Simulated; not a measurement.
# ZrO2: a trial structure relaxed, part 2 of 2

Where does ZrO2 go from the start given, structure listed in a database for this formula (Pca2_1, No. 29)?

DFT PBE, scalar-relativistic, plane waves, PAW. Earlier steps stand in the parts before.

## (3) Full relaxation

File input.yaml:

```yaml
crystal:
  lattice:
    - [5.28340254, 0.0, 0.0]
    - [0.0, 5.07466648, 0.0]
    - [0.0, 0.0, 5.10110803]
  atoms:
    - { symbol: Zr, position: [0.03027406, 0.73353745, 0.74905537] }
    - { symbol: Zr, position: [0.53027406, 0.26646255, 0.74905537] }
    - { symbol: Zr, position: [0.96972594, 0.26646255, 0.24905537] }
    - { symbol: Zr, position: [0.46972594, 0.73353745, 0.24905537] }
    - { symbol: O, position: [0.2298769, 0.46329811, 0.50083504] }
    - { symbol: O, position: [0.36503085, 0.93263965, 0.60611058] }
    - { symbol: O, position: [0.86503085, 0.06736035, 0.60611058] }
    - { symbol: O, position: [0.7298769, 0.53670189, 0.50083504] }
    - { symbol: O, position: [0.13496915, 0.93263965, 0.10611058] }
    - { symbol: O, position: [0.7701231, 0.53670189, 0.00083504] }
    - { symbol: O, position: [0.63496915, 0.06736035, 0.10611058] }
    - { symbol: O, position: [0.2701231, 0.46329811, 0.00083504] }
basis:
  ecutwfc: 420
kpoints:
  mp_grid: { grid: [4, 6, 6] }
hamiltonian:
  xc: pbe
scf:
  occupations: { method: gaussian, width: 0.02 }
output:
  forces: true
  stress: true
  eigenvalues: true
relax:
  adjacent_minimum: "off"
  f_tol: 0.01
  max_steps: 80
  cell: { stress_tol: 0.05 }
```

On the command line:

```console
dft run input.yaml --threads 1 --pin off --max-ram 2560MiB --backend cpu --events-out ev --progress --plain --runs-dir out
```

What it wrote:

```text
Warning: RAYON_NUM_THREADS=1 ignored (pool sized by the plan → 1); use --threads N
Engine: dft, aarch64-unknown-linux-gnu
Pseudopotentials: kind: paw
Pseudopotential: Zr, paw, valence charge 12, recommended cutoff 420 eV (normal), Zr.paw
Pseudopotential: O, paw, valence charge 6, recommended cutoff 420 eV (normal), O.paw
Functional definition: PBE
  parameter kappa = 0.804
  parameter beta = 0.06672455060314922
  exchange = pbe_x(kappa = kappa, mu = beta*pi^2/3)
  correlation = pbe_c(beta = beta)
Crystal: 12 atoms, lattice volume = 136.768 Å³
Basis set: ecut = 420 eV, 2641 PW (Γ), exchange–correlation on 72×72×72 points (8 copies of the dense FFT grid, shifted against one another)
Bands: 60, of which v1, the nominal top of the filled ones, is band 48 counted from 1 (47 counted from 0)
Symmetry: 4 space group operations
Space group: Pca21 (ITA 29), of the structure as read, at distance tolerance 5.2e-5 Å
k-points: 48 of 144 (time reversal used)
Non-local potential: Zr, projectors of the file, l = 0: 3, l = 1: 2, l = 2: 2, l = 3: 2
Non-local potential: O, projectors of the file, l = 0: 2, l = 1: 2, l = 2: 1
PAW form: soft (Blöchl's): semilocal exchange-correlation on the pseudo side does not see the compensation charge
PAW one-centre angular grid: Zr, 590 points (default); XC on 64 Gauss nodes
PAW one-centre angular grid: O, 110 points (default); XC on 64 Gauss nodes
Initial density: superposition of atomic densities (neutral atoms: chi_scale 0, normalization atom), corrected by the library's trained network
Initial wavefunctions: pseudopotential atomic-orbital guess
Functional: x = pbe(κ = 0.804, μ = 0.2195149727645171), c = pbe(β = 0.06672455060314922)
SCF iter   1: F=—  HF=-21295.822824 eV  |F-HF|=—  |Δ(HF+E_count)|=         —  Δρ=4.23e-3  dr2=2.05e-2  ethr=1.77e-3  ⟨swp⟩=5.3  Hψ=10719  notcnv=0
preconditioner: auto → Resta (q_TF=auto, 2.572 Å⁻¹)  ε∞=4.2  [insulator: Δε(μ)=3.932 eV  Ē_g=16.645 eV  σ=0.020 eV  W_gap=1.00  n_scr=32 (ndim 8)  ℏωp=29.8 eV  f_vac=0.004  D(μ)=0.00/eV (n_scr^D=0)  ε∞_Penn≈4.2]
SCF iter   2: F=—  HF=-21295.819845 eV  |F-HF|=—  |Δ(HF+E_count)|=   2.98e-3  Δρ=2.22e-3  dr2=2.49e-3  ethr=2.14e-5  ⟨swp⟩=2.0  Hψ=5775  notcnv=0  defer=256
SCF iter   3: F=—  HF=-21295.820062 eV  |F-HF|=—  |Δ(HF+E_count)|=   2.18e-4  Δρ=1.06e-3  dr2=7.90e-4  ethr=2.59e-6  ⟨swp⟩=2.0  Hψ=3831  notcnv=0  defer=256
SCF iter   4: F=—  HF=-21295.820312 eV  |F-HF|=—  |Δ(HF+E_count)|=   2.49e-4  Δρ=4.75e-4  dr2=1.58e-4  ethr=8.23e-7  ⟨swp⟩=2.0  Hψ=4598  notcnv=0  defer=256
SCF iter   5: F=—  HF=-21295.820361 eV  |F-HF|=—  |Δ(HF+E_count)|=   4.89e-5  Δρ=1.01e-4  dr2=8.29e-6  ethr=1.65e-7  ⟨swp⟩=2.0  Hψ=3785  notcnv=0  defer=256
SCF iter   6: F=—  HF=-21295.820288 eV  |F-HF|=—  |Δ(HF+E_count)|=   7.29e-5  Δρ=2.21e-5  dr2=5.01e-7  ethr=8.63e-9  ⟨swp⟩=2.6  Hψ=4643  notcnv=0  defer=256
SCF iter   7: F=-21295.820288 eV  HF=-21295.820288 eV  |F-HF|=1.35e-8  |Δ(HF+E_count)|=   2.93e-8  Δρ=3.91e-6  dr2=9.64e-9  ethr=1.04e-10  ⟨swp⟩=9.9  Hψ=11740  notcnv=0
SCF 1 converged in 7 iterations: F = -21295.820288 eV  dr2 = 9.64e-9
relax step   1: F+E_penalty+E_count = -21295.82028777 eV  Δ(F+E_penalty+E_count) = +0.000e0 eV  max|allowed force component| = 3.916e-2 eV/Å  Δτ_max = 0.0000 Å  P = +3.559 GPa  Ω = 136.768 Å³  (7 SCF iters, dr2 threshold 1.00e-7 eV, accepted)
Crystal: 12 atoms, lattice volume = 139.334 Å³
Basis set: ecut = 420 eV, 2709 PW (Γ), exchange–correlation on 72×72×72 points (8 copies of the dense FFT grid, shifted against one another)
Initial density: handed on by an earlier stage of this run
Initial wavefunctions: those handed on with the density
iter 1 solved again at ethr=1.03e-5 eV; its pass at ethr=3.10e-3 eV (dr2=9.93e-3 eV) is discarded
SCF iter   1: F=—  HF=-21295.834216 eV  |F-HF|=—  |Δ(HF+E_count)|=         —  Δρ=2.95e-3  dr2=9.86e-3  ethr=1.03e-5  ⟨swp⟩=2.7  Hψ=12423  notcnv=0
preconditioner: auto → Resta (q_TF=auto, 2.564 Å⁻¹)  ε∞=4.2  [insulator: Δε(μ)=3.824 eV  Ē_g=16.523 eV  σ=0.020 eV  W_gap=1.00  n_scr=32 (ndim 8)  ℏωp=29.5 eV  f_vac=0.006  D(μ)=0.00/eV (n_scr^D=0)  ε∞_Penn≈4.2]
SCF iter   2: F=—  HF=-21295.831964 eV  |F-HF|=—  |Δ(HF+E_count)|=   2.25e-3  Δρ=9.91e-4  dr2=1.54e-3  ethr=1.03e-5  ⟨swp⟩=2.0  Hψ=4992  notcnv=0
SCF iter   3: F=—  HF=-21295.831753 eV  |F-HF|=—  |Δ(HF+E_count)|=   2.10e-4  Δρ=5.38e-4  dr2=4.91e-4  ethr=1.60e-6  ⟨swp⟩=2.1  Hψ=3732  notcnv=0
SCF iter   4: F=—  HF=-21295.831666 eV  |F-HF|=—  |Δ(HF+E_count)|=   8.79e-5  Δρ=1.17e-4  dr2=1.77e-5  ethr=5.11e-7  ⟨swp⟩=2.4  Hψ=4643  notcnv=0
SCF iter   5: F=-21295.831681 eV  HF=-21295.831681 eV  |F-HF|=5.22e-7  |Δ(HF+E_count)|=   1.54e-5  Δρ=2.45e-5  dr2=6.93e-7  ethr=1.25e-9  ⟨swp⟩=5.4  Hψ=12532  notcnv=0
SCF 2 converged in 5 iterations: F = -21295.831681 eV  dr2 = 6.93e-7
relax step   2: F+E_penalty+E_count = -21295.83168149 eV  Δ(F+E_penalty+E_count) = -1.139e-2 eV  max|allowed force component| = 4.007e-2 eV/Å  Δτ_max = 0.0045 Å  P = -0.854 GPa  Ω = 139.334 Å³  energy of the carried Pulay correction = -1.087e-2 eV  (5 SCF iters, dr2 threshold 1.20e-6 eV, accepted)
Crystal: 12 atoms, lattice volume = 138.898 Å³
Basis set: ecut = 420 eV, 2693 PW (Γ), exchange–correlation on 72×72×72 points (8 copies of the dense FFT grid, shifted against one another)
iter 1 solved again at ethr=3.63e-7 eV; its pass at ethr=3.10e-3 eV (dr2=3.49e-4 eV) is discarded
SCF iter   1: F=—  HF=-21295.835328 eV  |F-HF|=—  |Δ(HF+E_count)|=         —  Δρ=5.28e-4  dr2=3.03e-4  ethr=3.63e-7  ⟨swp⟩=2.3  Hψ=11344  notcnv=0
preconditioner: auto → Resta (q_TF=auto, 2.565 Å⁻¹)  ε∞=4.2  [insulator: Δε(μ)=3.842 eV  Ē_g=16.554 eV  σ=0.020 eV  W_gap=1.00  n_scr=32 (ndim 8)  ℏωp=29.6 eV  f_vac=0.003  D(μ)=0.00/eV (n_scr^D=0)  ε∞_Penn≈4.2]
SCF iter   2: F=—  HF=-21295.835164 eV  |F-HF|=—  |Δ(HF+E_count)|=   1.65e-4  Δρ=1.92e-4  dr2=5.57e-5  ethr=3.16e-7  ⟨swp⟩=2.0  Hψ=4405  notcnv=0
SCF iter   3: F=—  HF=-21295.835154 eV  |F-HF|=—  |Δ(HF+E_count)|=   9.69e-6  Δρ=1.05e-4  dr2=1.66e-5  ethr=5.80e-8  ⟨swp⟩=2.2  Hψ=3852  notcnv=0
SCF iter   4: F=-21295.835152 eV  HF=-21295.835152 eV  |F-HF|=3.17e-7  |Δ(HF+E_count)|=   1.83e-6  Δρ=2.04e-5  dr2=4.93e-7  ethr=1.25e-9  ⟨swp⟩=4.9  Hψ=12583  notcnv=0
SCF 3 converged in 4 iterations: F = -21295.835152 eV  dr2 = 4.93e-7
relax step   3: F+E_penalty+E_count = -21295.83515237 eV  Δ(F+E_penalty+E_count) = -3.471e-3 eV  max|allowed force component| = 3.101e-2 eV/Å  Δτ_max = 0.0017 Å  P = -0.076 GPa  Ω = 138.898 Å³  energy of the carried Pulay correction = -9.038e-3 eV  (4 SCF iters, dr2 threshold 1.20e-6 eV, accepted)
[... 12 lines left out ...]
relax step   4: F+E_penalty+E_count = -21295.83565142 eV  Δ(F+E_penalty+E_count) = -4.991e-4 eV  max|allowed force component| = 1.182e-2 eV/Å  Δτ_max = 0.0149 Å  P = -0.010 GPa  Ω = 139.065 Å³  energy of the carried Pulay correction = -9.740e-3 eV  (7 SCF iters, dr2 threshold 6.01e-8 eV, accepted)
[... 9 lines left out ...]
relax step   5: F+E_penalty+E_count = -21295.83565352 eV  Δ(F+E_penalty+E_count) = -2.100e-6 eV  max|allowed force component| = 2.445e-2 eV/Å  Δτ_max = 0.0017 Å  P = +0.015 GPa  Ω = 139.076 Å³  energy of the carried Pulay correction = -9.785e-3 eV  (5 SCF iters, dr2 threshold 2.51e-8 eV, accepted)
[... 7 lines left out ...]
relax step   6: F+E_penalty+E_count = -21295.83568584 eV  Δ(F+E_penalty+E_count) = -3.232e-5 eV  max|allowed force component| = 2.843e-3 eV/Å  Δτ_max = 0.0008 Å  P = -0.001 GPa  Ω = 139.076 Å³  energy of the carried Pulay correction = -9.787e-3 eV  (4 SCF iters, dr2 threshold 3.74e-8 eV, accepted)
[... 8 lines left out ...]
relax step   7: F+E_penalty+E_count = -21295.84682408 eV  Δ(F+E_penalty+E_count) = -1.114e-2 eV  max|allowed force component| = 3.191e-3 eV/Å  Δτ_max = 0.0000 Å  P = +0.137 GPa  Ω = 139.076 Å³  stress off target by 1.57e-1 GPa  SCF on the basis re-selected at this cell (its energy is not comparable with the rows above)  (5 SCF iters)
[... 9 lines left out ...]
relax step   8: F+E_penalty+E_count = -21295.84644338 eV  Δ(F+E_penalty+E_count) = +3.807e-4 eV  max|allowed force component| = 2.196e-4 eV/Å  Δτ_max = 0.0015 Å  P = +0.004 GPa  Ω = 139.179 Å³  energy of the carried Pulay correction = -4.316e-4 eV  (4 SCF iters, dr2 threshold 6.20e-8 eV, accepted)
iter 1 solved again at ethr=6.76e-9 eV; its pass at ethr=3.10e-3 eV (dr2=6.49e-6 eV) is discarded
SCF iter   1: F=—  HF=-21295.846981 eV  |F-HF|=—  |Δ(HF+E_count)|=         —  Δρ=2.99e-5  dr2=8.10e-8  ethr=6.76e-9  ⟨swp⟩=4.0  Hψ=20410  notcnv=0
SCF iter   2: F=—  HF=-21295.846830 eV  |F-HF|=—  |Δ(HF+E_count)|=   1.51e-4  Δρ=1.52e-5  dr2=2.93e-8  ethr=8.44e-11  ⟨swp⟩=2.0  Hψ=5181  notcnv=0
SCF iter   3: F=—  HF=-21295.846832 eV  |F-HF|=—  |Δ(HF+E_count)|=   2.46e-6  Δρ=6.03e-6  dr2=6.74e-9  ethr=3.06e-11  ⟨swp⟩=2.0  Hψ=3955  notcnv=0
SCF iter   4: F=—  HF=-21295.846833 eV  |F-HF|=—  |Δ(HF+E_count)|=   4.07e-7  Δρ=7.91e-7  dr2=3.92e-10  ethr=7.02e-12  ⟨swp⟩=2.0  Hψ=4143  notcnv=0
SCF iter   5: F=-21295.846833 eV  HF=-21295.846833 eV  |F-HF|=2.62e-10  |Δ(HF+E_count)|=   3.48e-9  Δρ=2.28e-7  dr2=4.59e-11  ethr=1.00e-12  ⟨swp⟩=4.4  Hψ=9095  notcnv=0
SCF 9 converged in 5 iterations: F = -21295.846833 eV  dr2 = 4.59e-11
relax step   9: F+E_penalty+E_count = -21295.84683279 eV  Δ(F+E_penalty+E_count) = -3.894e-4 eV  max|allowed force component| = 2.405e-4 eV/Å  Δτ_max = 0.0000 Å  P = +0.007 GPa  Ω = 139.179 Å³  stress off target by 7.68e-3 GPa  SCF on the basis re-selected at this cell (its energy is not comparable with the rows above)  (5 SCF iters)
basis re-selected at this cell: Δ(F+E_penalty+E_count) = -3.894e-4 eV, ΔP = +0.003 GPa vs the last step (what re-selecting the basis moved, of the pressure what is left beyond the Pulay correction that the steps carried, after the strain that the cell walked since its last selection, with what the two solves' SCF thresholds leave and, on support functions, any second-order correction that the steps lacked; it is no measure of the basis error at this ecutwfc). This SCF's stress stands 7.68e-3 GPa from its target on what of the cell is left free (relax.cell.stress_tol is 5.00e-2 GPa) and its largest allowed force component is 2.41e-4 eV/Å (relax.f_tol is 1.00e-2 eV/Å): within both
SCF converged after 5 iterations
Free energy (F): -21295.846833 eV
Harris-Foulkes:  -21295.846833 eV  (|F-HF|=2.62e-10)
Internal energy: -21295.846833 eV  (E = F + TS)
E sigma→0 (E₀):  -21295.846833 eV
Fermi energy:    12.743984 eV
--- Per-component energies (eV) ---
  E_band       = -337.312300
  E_kinetic    = 2744.199025
  E_local      = -4820.903882  (includes V_loc(G=0)·N_el)
  E_nonlocal   = 685.654102
  E_hartree    = 1590.866000
  E_xc         = -1245.658098
  E_vxc        = -1528.263774  (∫ρ·V_xc dr)
  E_paw        = -13075.281316  (= ΣΔE_a)
  E_vpaw       = -599.749852  (= ΣTr[D̂ρ^β])
  E_aug_tail   = 0.019833  (compensation charges beyond the density's cutoff)
  E_ewald      = -7174.742497
  E_smearing   = -0.000000  (= −TS)
  E_closure    = -0.000000  (closes the sum)
  Σ components = -21295.846833   (vs F -21295.846833, Δ=0.00e0)
--- Forces (eV/Å), atoms counted from 1 ---
  atom   1  Zr     0.00014852    -0.00012900     0.00024025
  atom   2  Zr     0.00014852     0.00012900     0.00024025
  atom   3  Zr    -0.00014852     0.00012900     0.00024025
  atom   4  Zr    -0.00014852    -0.00012900     0.00024025
  atom   5  O     -0.00019312     0.00009463    -0.00023144
  atom   6  O     -0.00001486     0.00021703    -0.00000968
  atom   7  O     -0.00001486    -0.00021703    -0.00000968
  atom   8  O     -0.00019312    -0.00009463    -0.00023144
  atom   9  O      0.00001486     0.00021703    -0.00000968
  atom  10  O      0.00019312    -0.00009463    -0.00023144
  atom  11  O      0.00001486    -0.00021703    -0.00000968
  atom  12  O      0.00019312     0.00009463    -0.00023144
  max |Σ_I F_I| component: 3.49e-6 eV/Å
--- Stress (GPa, compression-positive) ---
        0.007555      -0.000000      -0.000000
       -0.000000       0.007678       0.000000
       -0.000000       0.000000       0.004708
  P = ⅓ Tr σ = 0.0066 GPa (0.066 kbar)
--- Band table (eV; the first three rows and the last of 48) ---
  k-point 0: bands = ["-36.8708", "-36.8178", "-36.8160", "-36.8127", "-15.4059", "-15.4032", "-15.3750", "-15.0254", "-14.9548", "-14.9200", "-14.9165", "-14.8891", "-14.8724", "-14.7601", "-14.7422", "-14.7334", "-6.7989", "-5.7105", "-5.5842", "-5.5580", "-4.9109", "-4.9047", "-4.8850", "-4.6840", "5.7681", "5.8738", "5.9986", "6.3327", "6.5368", "6.5898", "7.8697", "7.8893", "8.0167", "8.0769", "8.4247", "8.5859", "8.8258", "8.9102", "9.0081", "9.3481", "9.3772", "9.6474", "9.7481", "9.8965", "10.0550", "10.5591", "10.6924", "10.8139", "15.1702", "15.1758", "15.4098", "15.6518", "15.6610", "15.9439", "16.1556", "16.4217", "16.6397", "16.9725", "17.0137", "17.0599"]
  k-point 1: bands = ["-36.8669", "-36.8177", "-36.8166", "-36.8161", "-15.3744", "-15.3707", "-15.3565", "-15.0532", "-14.9472", "-14.9466", "-14.9328", "-14.8881", "-14.8523", "-14.7745", "-14.7708", "-14.7519", "-6.6844", "-5.6981", "-5.5674", "-5.5637", "-4.9987", "-4.8981", "-4.8834", "-4.7307", "5.8905", "5.9098", "6.0714", "6.3952", "6.5942", "6.8717", "7.6937", "7.7697", "7.8973", "8.0704", "8.2579", "8.6398", "8.6699", "8.8505", "8.9343", "9.4082", "9.4811", "9.6014", "9.8359", "9.8893", "9.9298", "10.5116", "10.6537", "10.7476", "15.0100", "15.1783", "15.3997", "15.5941", "15.7896", "16.0132", "16.1477", "16.1863", "16.7749", "17.1269", "17.1455", "17.2012"]
  k-point 2: bands = ["-36.8563", "-36.8273", "-36.8173", "-36.8164", "-15.3034", "-15.2969", "-15.2763", "-15.1317", "-15.0262", "-14.9397", "-14.9268", "-14.9226", "-14.8382", "-14.8244", "-14.7982", "-14.7764", "-6.3753", "-5.6662", "-5.6297", "-5.5925", "-5.1139", "-4.8859", "-4.8801", "-4.8574", "5.9328", "6.1756", "6.5617", "6.5807", "6.8193", "7.2641", "7.2961", "7.3334", "7.5891", "8.0516", "8.2269", "8.3902", "8.6880", "8.7950", "8.9775", "9.0341", "9.1187", "9.4726", "9.8771", "9.9839", "10.2382", "10.4907", "10.5818", "10.6284", "14.8093", "15.1039", "15.2223", "15.4553", "16.0110", "16.1060", "16.1399", "16.1898", "17.0294", "17.1955", "17.2431", "17.2780"]
  k-point 47: bands = ["-36.8292", "-36.8292", "-36.8292", "-36.8292", "-15.3774", "-15.3774", "-15.3774", "-15.3774", "-14.8400", "-14.8400", "-14.8400", "-14.8400", "-14.7918", "-14.7918", "-14.7918", "-14.7918", "-5.9435", "-5.9435", "-5.9435", "-5.9435", "-4.8131", "-4.8131", "-4.8131", "-4.8131", "6.8564", "6.8564", "6.8564", "6.8564", "7.0629", "7.0629", "7.0629", "7.0629", "8.1957", "8.1957", "8.1957", "8.1957", "8.8134", "8.8134", "8.8134", "8.8134", "9.4129", "9.4129", "9.4129", "9.4129", "9.9985", "9.9985", "9.9985", "9.9985", "14.8692", "14.8692", "14.8692", "14.8692", "15.8305", "15.8305", "15.8305", "15.8305", "16.7572", "16.7572", "16.7572", "16.7572"]
--- Relaxed structure (7 steps of the walk, 7 accepted, 2 SCFs on fresh bases) ---
  F+E_penalty+E_count = -21295.84683279 eV   max|allowed force component| = 2.405e-4 eV/Å   (the final SCF, on the basis selected at the relaxed cell)
  cell:  # Å, volume = 139.1792 Å³
    - [5.323786831649906, 0.0, 0.0]
    - [0.0, 5.098095559081715, 0.0]
    - [0.0, 0.0, 5.127973005259858]
  atoms:
    - { symbol: Zr, position: [0.03060034054455992, 0.7342363893596872, 0.7499017351098619] }
    - { symbol: Zr, position: [0.53060034054456, 0.265763610640313, 0.7499017351098619] }
    - { symbol: Zr, position: [0.9693996594554398, 0.265763610640313, 0.24990173510986194] }
    - { symbol: Zr, position: [0.4693996594554399, 0.7342363893596872, 0.24990173510986194] }
    - { symbol: O, position: [0.22599941734642412, 0.4653952783440453, 0.501496070836251] }
    - { symbol: O, position: [0.3644662210731276, 0.9349560397099729, 0.6046031840538871] }
    - { symbol: O, position: [0.8644662210731274, 0.06504396029002735, 0.6046031840538871] }
    - { symbol: O, position: [0.725999417346424, 0.5346047216559547, 0.501496070836251] }
    - { symbol: O, position: [0.1355337789268724, 0.9349560397099729, 0.10460318405388701] }
    - { symbol: O, position: [0.7740005826535755, 0.5346047216559547, 0.0014960708362511143] }
    - { symbol: O, position: [0.6355337789268722, 0.06504396029002735, 0.10460318405388701] }
    - { symbol: O, position: [0.27400058265357574, 0.4653952783440453, 0.0014960708362511143] }
```

Wall time 6.1 min (1 thread of Arm Neoverse V1, shared host); peak memory 0.55 GiB.

The steps of the relaxation:

| step | energy from step 1 (eV/cell) | largest force component (eV/Å) | pressure (GPa) | volume (Å³) |
| --- | --- | --- | --- | --- |
| 1 | 0.0000 | 0.0392 | 3.56 | 136.77 |
| 2 | -0.0114 | 0.0401 | -0.85 | 139.33 |
| 3 | -0.0149 | 0.0310 | -0.08 | 138.90 |
| 4 | -0.0154 | 0.0118 | -0.01 | 139.06 |
| 5 | -0.0154 | 0.0245 | 0.01 | 139.08 |
| 6 | -0.0154 | 0.0028 | 0.00 | 139.08 |
| 7 | -0.0265 | 0.0032 | 0.14 | 139.08 |
| 8 | -0.0262 | 0.0002 | 0.00 | 139.18 |
| 9 | -0.0265 | 0.0002 | 0.01 | 139.18 |

Step 1 is the start. Steps 7, 9 each repeat the geometry before them on a plane-wave basis chosen anew, so the energy can jump there without any move.

|  | before | after | change |
| --- | --- | --- | --- |
| a (Å) | 5.283 | 5.324 | +0.8 % |
| b (Å) | 5.075 | 5.098 | +0.5 % |
| c (Å) | 5.101 | 5.128 | +0.5 % |
| volume (Å³/atom) | 11.40 | 11.60 | +1.8 % |
| shortest distance (Å) | 2.041 | 2.045 | +0.2 % |
| space group (0.01 Å) | Pca2_1 | Pca2_1 | same |

The run keeps the 4 symmetry operations of the start, so it could not have lowered the symmetry.

## (4) Results

What follows sums up all 2 parts. Changes of volume or cell count from the first structure of part 1.

Formation energies count from the elements, computed with the same settings in runs not shown here.

```
                          quantity                                                                      value
                              cell  a = 5.324 Å, b = 5.098 Å, c = 5.128 Å, α = 90.00°, β = 90.00°, γ = 90.00°
                       space group                                                            Pca2_1 (No. 29)
                            volume                                                              11.60 Å³/atom
                   gap on the mesh                                                                    3.86 eV
formation energy from the elements                                                             -3.397 eV/atom
```

**Reading.** The space group stayed Pca2_1, and from the first guess the volume went from 11.40 to 11.60 Å³/atom. With -3.40 eV/atom it lies under the elements, which doesn't yet make it stable against other compounds of them.

These are semilocal Kohn-Sham gaps, which aren't the measured quantity. Such gaps usually fall short of the measured ones.
